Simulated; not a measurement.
**MoCp(NO)2F (C₅H₅FMoN₂O₂): a short trajectory**

Aim: follow MoCp(NO)2F (C₅H₅FMoN₂O₂) for 15 steps with a Langevin thermostat (300 K) and see how far bonds stretch and how energy moves between motion and potential.

Program: an electronic-structure code, Gaussian basis. Level of theory: revPBE/def2-SVP. These are calculated values, not measurements.

2 further runs of the same task are left out: 1 that didn't finish, 1 set aside as unsound or not needed.

### Step 1. The relaxed structure

The structure was relaxed beforehand with PBE-D4/def2-SVP. Mo takes the def2 core potential; no spin-orbit term is included.

16 atoms, charge 0, spin multiplicity 1.

Atoms are counted from 1 here; the program's logs count them from 0.

Bond lengths: Mo1–C2 2.394 Å, Mo1–C3 2.330 Å, Mo1–C4 2.330 Å, Mo1–C5 2.395 Å, Mo1–C6 2.434 Å, Mo1–N12 1.829 Å, Mo1–N14 1.829 Å, Mo1–F16 1.940 Å, C2–C3 1.443 Å, C2–C6 1.425 Å, C2–H7 1.097 Å, C3–C4 1.427 Å, C3–H8 1.097 Å, C4–C5 1.443 Å, C4–H9 1.097 Å, C5–C6 1.425 Å, C5–H10 1.097 Å, C6–H11 1.097 Å and more. Angles: C2–Mo1–C3 35.5°, C2–Mo1–C4 58.8°, C2–Mo1–C5 57.9°, C2–Mo1–C6 34.3°, C2–Mo1–N12 148.5°, C2–Mo1–N14 99.0°, C2–Mo1–F16 101.7°, C3–Mo1–C4 35.7°, C3–Mo1–C5 58.8°, C3–Mo1–C6 58.1°, C3–Mo1–N12 116.0°, C3–Mo1–N14 89.7°, C3–Mo1–F16 137.1°, C4–Mo1–C5 35.5°, C4–Mo1–C6 58.1°, C4–Mo1–N12 89.8°, C4–Mo1–N14 115.8°, C4–Mo1–F16 137.3° and more.

### Step 2. Dynamics

in.yaml

```yaml
crystal:
  periodic: [false, false, false]
  atoms:
    - {symbol: Mo, position_ang: [-0.109083, -0.196197, -0.947465]}
    - {symbol: C, position_ang: [-1.286451, 0.082758, 1.118801]}
    - {symbol: C, position_ang: [-0.227346, 1.056482, 1.013366]}
    - {symbol: C, position_ang: [1.016452, 0.356591, 1.016477]}
    - {symbol: C, position_ang: [0.733332, -1.053856, 1.124049]}
    - {symbol: C, position_ang: [-0.682135, -1.206187, 1.191655]}
    - {symbol: H, position_ang: [-2.362036, 0.297085, 1.140482]}
    - {symbol: H, position_ang: [-0.356833, 2.144686, 0.954546]}
    - {symbol: H, position_ang: [2.013868, 0.810843, 0.960379]}
    - {symbol: H, position_ang: [1.474530, -1.862004, 1.150469]}
    - {symbol: H, position_ang: [-1.219894, -2.161934, 1.213799]}
    - {symbol: N, position_ang: [1.465429, -0.090317, -1.871909]}
    - {symbol: O, position_ang: [2.571159, 0.111630, -2.241873]}
    - {symbol: N, position_ang: [-0.824129, 1.206972, -1.877404]}
    - {symbol: O, position_ang: [-1.217650, 2.258558, -2.251092]}
    - {symbol: F, position_ang: [-0.989214, -1.755121, -1.694280]}
basis:
  gaussian: {orbitals: def2-SVP}
hamiltonian: {xc: {name: revPBE}}
md: {timestep: 0.5 fs, n_steps: 15, ensemble: nvt_langevin, temperature: 300, initial_velocities: maxwell_boltzmann, friction: 0.01, seed: 514}
scf: {omitted_lower_state_checks: [starts]}
```

Started as:

```console
$ dft run in.yaml --threads 2 --pin off --events-out ev --progress --plain --max-ram 22528MiB --backend cuda --devices 0, --max-vram 18GiB
```

The log of the run:

```text
Functional definition: revPBE
  name "revPBE"
  cite "Zhang & Yang, Phys. Rev. Lett. 80, 890 (1998) doi:10.1103/PhysRevLett.80.890"
  cite "Perdew, Burke & Ernzerhof, Phys. Rev. Lett. 77, 3865 (1996) doi:10.1103/PhysRevLett.77.3865"
  parameter kappa = 1.245
  parameter beta = 0.06672455060314922
  exchange = pbe_x(kappa = kappa, mu = beta*pi^2/3)
  correlation = pbe_c(beta = beta)
these checks for a lower state are left out or cut short: starts
2161 factors; their error is unknown
mean field evaluation 1: about -16888.3880 eV, gradient 7.1e1 eV
mean field evaluation 2: about -16788.7865 eV, gradient 2.1e2 eV
mean field evaluation 4: about -16886.4534 eV, gradient 7.8e1 eV
mean field evaluation 8: about -16900.6615 eV, gradient 2.5e-3 eV
mean field -16900.66151138 eV, -621.0878548635 hartree, gradient 1.1e-5 eV, S^2 0.000000; 0 other end points of the search recorded, 0 dependent functions left out
the calculation of the forces begins
reference -16900.66160485 eV, -621.0878582983 hartree; 44, 44 occupied and 152, 152 virtual orbitals, 2161 factors
md step     0: t =     0.00 fs  T =   281.3 K  F+E_penalty+E_count = -16900.66151138 eV  E_kin = 0.581670 eV  (50 SCF iters)
these checks for a lower state are left out or cut short: starts, cluster_reference, orbital_swaps, neighbouring_geometries, increment
2161 factors; their error is unknown
mean field evaluation 16: about -16900.6491 eV, gradient 2.6e-3 eV
mean field -16900.64906713 eV, -621.0873975457 hartree, gradient 9.8e-6 eV, S^2 0.000000; 0 other end points of the search recorded, 0 dependent functions left out
the calculation of the forces begins
reference -16900.64916064 eV, -621.0874009820 hartree; 44, 44 occupied and 152, 152 virtual orbitals, 2161 factors
md step     1: t =     0.50 fs  T =   263.5 K  F+E_penalty+E_count = -16900.64906713 eV  E_kin = 0.545005 eV  (41 SCF iters)
these checks for a lower state are left out or cut short: starts, cluster_reference, orbital_swaps, neighbouring_geometries, increment
2161 factors; their error is unknown
mean field -16900.61902022 eV, -621.0862933421 hartree, gradient 1.1e-5 eV, S^2 0.000000; 0 other end points of the search recorded, 0 dependent functions left out
the calculation of the forces begins
reference -16900.61911377 eV, -621.0862967798 hartree; 44, 44 occupied and 152, 152 virtual orbitals, 2161 factors
md step     2: t =     1.00 fs  T =   239.1 K  F+E_penalty+E_count = -16900.61902022 eV  E_kin = 0.494480 eV  (41 SCF iters)
these checks for a lower state are left out or cut short: starts, cluster_reference, orbital_swaps, neighbouring_geometries, increment
2161 factors; their error is unknown
mean field evaluation 32: about -16900.5798 eV, gradient 1.2e-5 eV
mean field -16900.57980800 eV, -621.0848523197 hartree, gradient 1.2e-5 eV, S^2 0.000000; 0 other end points of the search recorded, 0 dependent functions left out
the calculation of the forces begins
reference -16900.57990159 eV, -621.0848557588 hartree; 44, 44 occupied and 152, 152 virtual orbitals, 2161 factors
md step     3: t =     1.50 fs  T =   226.1 K  F+E_penalty+E_count = -16900.57980800 eV  E_kin = 0.467704 eV  (41 SCF iters)
these checks for a lower state are left out or cut short: starts, cluster_reference, orbital_swaps, neighbouring_geometries, increment
2161 factors; their error is unknown
mean field -16900.54269893 eV, -621.0834885863 hartree, gradient 1.4e-5 eV, S^2 0.000000; 0 other end points of the search recorded, 0 dependent functions left out
the calculation of the forces begins
reference -16900.54279255 eV, -621.0834920267 hartree; 44, 44 occupied and 152, 152 virtual orbitals, 2161 factors
md step     4: t =     2.00 fs  T =   199.7 K  F+E_penalty+E_count = -16900.54269893 eV  E_kin = 0.413005 eV  (41 SCF iters)
these checks for a lower state are left out or cut short: starts, cluster_reference, orbital_swaps, neighbouring_geometries, increment
2161 factors; their error is unknown
mean field -16900.51632481 eV, -621.0825193553 hartree, gradient 1.5e-5 eV, S^2 0.000000; 0 other end points of the search recorded, 0 dependent functions left out
the calculation of the forces begins
reference -16900.51641847 eV, -621.0825227973 hartree; 44, 44 occupied and 152, 152 virtual orbitals, 2161 factors
md step     5: t =     2.50 fs  T =   178.5 K  F+E_penalty+E_count = -16900.51632481 eV  E_kin = 0.369106 eV  (41 SCF iters)
these checks for a lower state are left out or cut short: starts, cluster_reference, orbital_swaps, neighbouring_geometries, increment
2161 factors; their error is unknown
mean field -16900.50087026 eV, -621.0819514112 hartree, gradient 1.6e-5 eV, S^2 0.000000; 0 other end points of the search recorded, 0 dependent functions left out
the calculation of the forces begins
reference -16900.50096397 eV, -621.0819548549 hartree; 44, 44 occupied and 152, 152 virtual orbitals, 2161 factors
md step     6: t =     3.00 fs  T =   170.9 K  F+E_penalty+E_count = -16900.50087026 eV  E_kin = 0.353363 eV  (41 SCF iters)
these checks for a lower state are left out or cut short: starts, cluster_reference, orbital_swaps, neighbouring_geometries, increment
2161 factors; their error is unknown
mean field -16900.49226966 eV, -621.0816353450 hartree, gradient 1.6e-5 eV, S^2 0.000000; 0 other end points of the search recorded, 0 dependent functions left out
the calculation of the forces begins
reference -16900.49236343 eV, -621.0816387908 hartree; 44, 44 occupied and 152, 152 virtual orbitals, 2161 factors
md step     7: t =     3.50 fs  T =   179.8 K  F+E_penalty+E_count = -16900.49226966 eV  E_kin = 0.371884 eV  (41 SCF iters)
these checks for a lower state are left out or cut short: starts, cluster_reference, orbital_swaps, neighbouring_geometries, increment
2161 factors; their error is unknown
mean field evaluation 64: about -16900.4850 eV, gradient 2.5e-4 eV
mean field -16900.48496456 eV, -621.0813668874 hartree, gradient 1.7e-5 eV, S^2 0.000000; 0 other end points of the search recorded, 0 dependent functions left out
the calculation of the forces begins
reference -16900.48505838 eV, -621.0813703353 hartree; 44, 44 occupied and 152, 152 virtual orbitals, 2161 factors
md step     8: t =     4.00 fs  T =   159.5 K  F+E_penalty+E_count = -16900.48496456 eV  E_kin = 0.329947 eV  (41 SCF iters)
these checks for a lower state are left out or cut short: starts, cluster_reference, orbital_swaps, neighbouring_geometries, increment
2161 factors; their error is unknown
mean field -16900.47526364 eV, -621.0810103850 hartree, gradient 1.8e-5 eV, S^2 0.000000; 0 other end points of the search recorded, 0 dependent functions left out
the calculation of the forces begins
reference -16900.47535751 eV, -621.0810138349 hartree; 44, 44 occupied and 152, 152 virtual orbitals, 2161 factors
md step     9: t =     4.50 fs  T =   154.2 K  F+E_penalty+E_count = -16900.47526364 eV  E_kin = 0.318879 eV  (41 SCF iters)
these checks for a lower state are left out or cut short: starts, cluster_reference, orbital_swaps, neighbouring_geometries, increment
2161 factors; their error is unknown
mean field -16900.46118912 eV, -621.0804931562 hartree, gradient 1.8e-5 eV, S^2 0.000000; 0 other end points of the search recorded, 0 dependent functions left out
the calculation of the forces begins
reference -16900.46128305 eV, -621.0804966080 hartree; 44, 44 occupied and 152, 152 virtual orbitals, 2161 factors
md step    10: t =     5.00 fs  T =   141.8 K  F+E_penalty+E_count = -16900.46118912 eV  E_kin = 0.293298 eV  (41 SCF iters)
these checks for a lower state are left out or cut short: starts, cluster_reference, orbital_swaps, neighbouring_geometries, increment
2161 factors; their error is unknown
mean field -16900.44361441 eV, -621.0798472976 hartree, gradient 1.8e-5 eV, S^2 0.000000; 0 other end points of the search recorded, 0 dependent functions left out
the calculation of the forces begins
reference -16900.44370840 eV, -621.0798507514 hartree; 44, 44 occupied and 152, 152 virtual orbitals, 2161 factors
md step    11: t =     5.50 fs  T =   140.6 K  F+E_penalty+E_count = -16900.44361441 eV  E_kin = 0.290835 eV  (41 SCF iters)
these checks for a lower state are left out or cut short: starts, cluster_reference, orbital_swaps, neighbouring_geometries, increment
2161 factors; their error is unknown
mean field -16900.42477455 eV, -621.0791549454 hartree, gradient 1.8e-5 eV, S^2 0.000000; 0 other end points of the search recorded, 0 dependent functions left out
the calculation of the forces begins
reference -16900.42486859 eV, -621.0791584014 hartree; 44, 44 occupied and 152, 152 virtual orbitals, 2161 factors
md step    12: t =     6.00 fs  T =   137.5 K  F+E_penalty+E_count = -16900.42477455 eV  E_kin = 0.284407 eV  (41 SCF iters)
these checks for a lower state are left out or cut short: starts, cluster_reference, orbital_swaps, neighbouring_geometries, increment
2161 factors; their error is unknown
mean field evaluation 96: about -16900.5197 eV, gradient 9.6e-1 eV
mean field -16900.40667304 eV, -621.0784897271 hartree, gradient 1.9e-5 eV, S^2 0.000000; 0 other end points of the search recorded, 0 dependent functions left out
the calculation of the forces begins
reference -16900.40676714 eV, -621.0784931851 hartree; 44, 44 occupied and 152, 152 virtual orbitals, 2161 factors
md step    13: t =     6.50 fs  T =   121.8 K  F+E_penalty+E_count = -16900.40667304 eV  E_kin = 0.251891 eV  (42 SCF iters)
these checks for a lower state are left out or cut short: starts, cluster_reference, orbital_swaps, neighbouring_geometries, increment
2161 factors; their error is unknown
mean field -16900.39422217 eV, -621.0780321662 hartree, gradient 1.9e-5 eV, S^2 0.000000; 0 other end points of the search recorded, 0 dependent functions left out
the calculation of the forces begins
reference -16900.39431633 eV, -621.0780356265 hartree; 44, 44 occupied and 152, 152 virtual orbitals, 2161 factors
md step    14: t =     7.00 fs  T =    98.8 K  F+E_penalty+E_count = -16900.39422217 eV  E_kin = 0.204348 eV  (42 SCF iters)
these checks for a lower state are left out or cut short: starts, cluster_reference, orbital_swaps, neighbouring_geometries, increment
2161 factors; their error is unknown
mean field -16900.39042415 eV, -621.0778925915 hartree, gradient 1.9e-5 eV, S^2 0.000000; 0 other end points of the search recorded, 0 dependent functions left out
the calculation of the forces begins
reference -16900.39051837 eV, -621.0778960541 hartree; 44, 44 occupied and 152, 152 virtual orbitals, 2161 factors
these checks for a lower state are left out or cut short: starts
2161 factors; their error is unknown
mean field -16900.39042415 eV, -621.0778925915 hartree, gradient 2.8e-5 eV, S^2 0.000000; 0 other end points of the search recorded, 0 dependent functions left out
the calculation of the forces begins
reference -16900.39051837 eV, -621.0778960541 hartree; 44, 44 occupied and 152, 152 virtual orbitals, 2161 factors
md step    15: t =     7.50 fs  T =    95.3 K  F+E_penalty+E_count = -16900.39042415 eV  E_kin = 0.197137 eV  (17 SCF iters)
Total energy: -16900.39051837 eV, -621.0778960541 hartree
Atom 0 at    -0.103339    -0.197829    -0.924275 Å, force    -0.669697    -0.246955    -1.183527 eV/Å
Atom 1 at    -1.280101     0.101682     1.087534 Å, force    -1.006004    -0.977002     0.684139 eV/Å
Atom 2 at    -0.207957     1.044907     0.997714 Å, force    -0.505667     2.125919     0.282286 eV/Å
Atom 3 at     1.035352     0.385132     1.003183 Å, force    -0.074422    -1.527785     0.144219 eV/Å
Atom 4 at     0.729166    -1.042388     1.167126 Å, force     0.846238     0.094316    -0.658044 eV/Å
Atom 5 at    -0.704464    -1.207696     1.187824 Å, force     0.518506    -1.135761     0.295203 eV/Å
Atom 6 at    -2.377982     0.251478     1.198899 Å, force     0.568827     0.345154    -0.252831 eV/Å
Atom 7 at    -0.339680     2.148954     1.006586 Å, force    -0.008241    -0.409797    -0.199951 eV/Å
Atom 8 at     2.042408     0.779509     0.826678 Å, force    -0.005531     0.234305     0.299337 eV/Å
Atom 9 at     1.570314    -1.772480     1.104350 Å, force    -0.769446    -0.087470     0.244939 eV/Å
Atom 10 at    -1.247473    -2.216953     1.233459 Å, force     0.614159     1.394281    -0.097257 eV/Å
Atom 11 at     1.453918    -0.059581    -1.901711 Å, force    -0.540233    -0.412244     0.624848 eV/Å
Atom 12 at     2.566240     0.117332    -2.245397 Å, force     0.692999     0.262195    -0.401274 eV/Å
Atom 13 at    -0.855551     1.195866    -1.856594 Å, force     0.339637    -0.256967    -0.053276 eV/Å
Atom 14 at    -1.215192     2.240321    -2.274267 Å, force    -0.235197     0.310604    -0.020812 eV/Å
Atom 15 at    -1.002076    -1.757323    -1.747482 Å, force     0.234072     0.287205     0.292001 eV/Å
Dipole moment:     0.117707     0.216655     0.877393 e Å
Checks for a lower state left out: starts
```

It took 25 s on 1 × H100 (card shared with other runs) with 2 threads of AMD EPYC 7R13, shared host; peak host memory 0.88 GiB.

### Step 3. The trajectory

Step by step, with energies from the first frame:

```csv
time (fs),T (K),potential (meV),C6–H11 (Å)
0.0,281,0.0,1.097
0.5,264,12.4,1.081
1.0,239,42.5,1.068
1.5,226,81.7,1.057
2.0,200,118.8,1.051
2.5,178,145.2,1.051
3.0,171,160.6,1.057
3.5,180,169.2,1.067
4.0,160,176.5,1.079
4.5,154,186.2,1.093
5.0,142,200.3,1.107
5.5,141,217.9,1.120
6.0,138,236.7,1.131
6.5,122,254.8,1.140
7.0,99,267.3,1.145
7.5,95,271.1,1.147
```

Positions (Å) and forces (eV/Å) at 7.5 fs:

```xyz
16

Mo   -0.103   -0.198   -0.924   -0.670   -0.247   -1.184
C    -1.280    0.102    1.088   -1.006   -0.977    0.684
C    -0.208    1.045    0.998   -0.506    2.126    0.282
C     1.035    0.385    1.003   -0.074   -1.528    0.144
C     0.729   -1.042    1.167    0.846    0.094   -0.658
C    -0.704   -1.208    1.188    0.519   -1.136    0.295
H    -2.378    0.251    1.199    0.569    0.345   -0.253
H    -0.340    2.149    1.007   -0.008   -0.410   -0.200
H     2.042    0.780    0.827   -0.006    0.234    0.299
H     1.570   -1.772    1.104   -0.769   -0.087    0.245
H    -1.247   -2.217    1.233    0.614    1.394   -0.097
N     1.454   -0.060   -1.902   -0.540   -0.412    0.625
O     2.566    0.117   -2.245    0.693    0.262   -0.401
N    -0.856    1.196   -1.857    0.340   -0.257   -0.053
O    -1.215    2.240   -2.274   -0.235    0.311   -0.021
F    -1.002   -1.757   -1.747    0.234    0.287    0.292
```

### Step 4. Results

| quantity | value |
| --- | --- |
| length | 15 steps of 0.5 fs |
| temperature, first and last frame | 281, 95 K |
| temperature, second half | mean 131 K, from 95 to 160 K |
| swing of the potential | 271 meV |
| range of C6–H11 | 1.051 to 1.147 Å |

In words: From 281 K at the start the temperature swings between 95 and 281 K: with 16 atoms it has no steady value yet; starting near a minimum, about half of the kinetic energy flows into the potential. C6–H11 swings most, by 0.10 Å; no bond breaks. A run of 8 fs gives no averages.
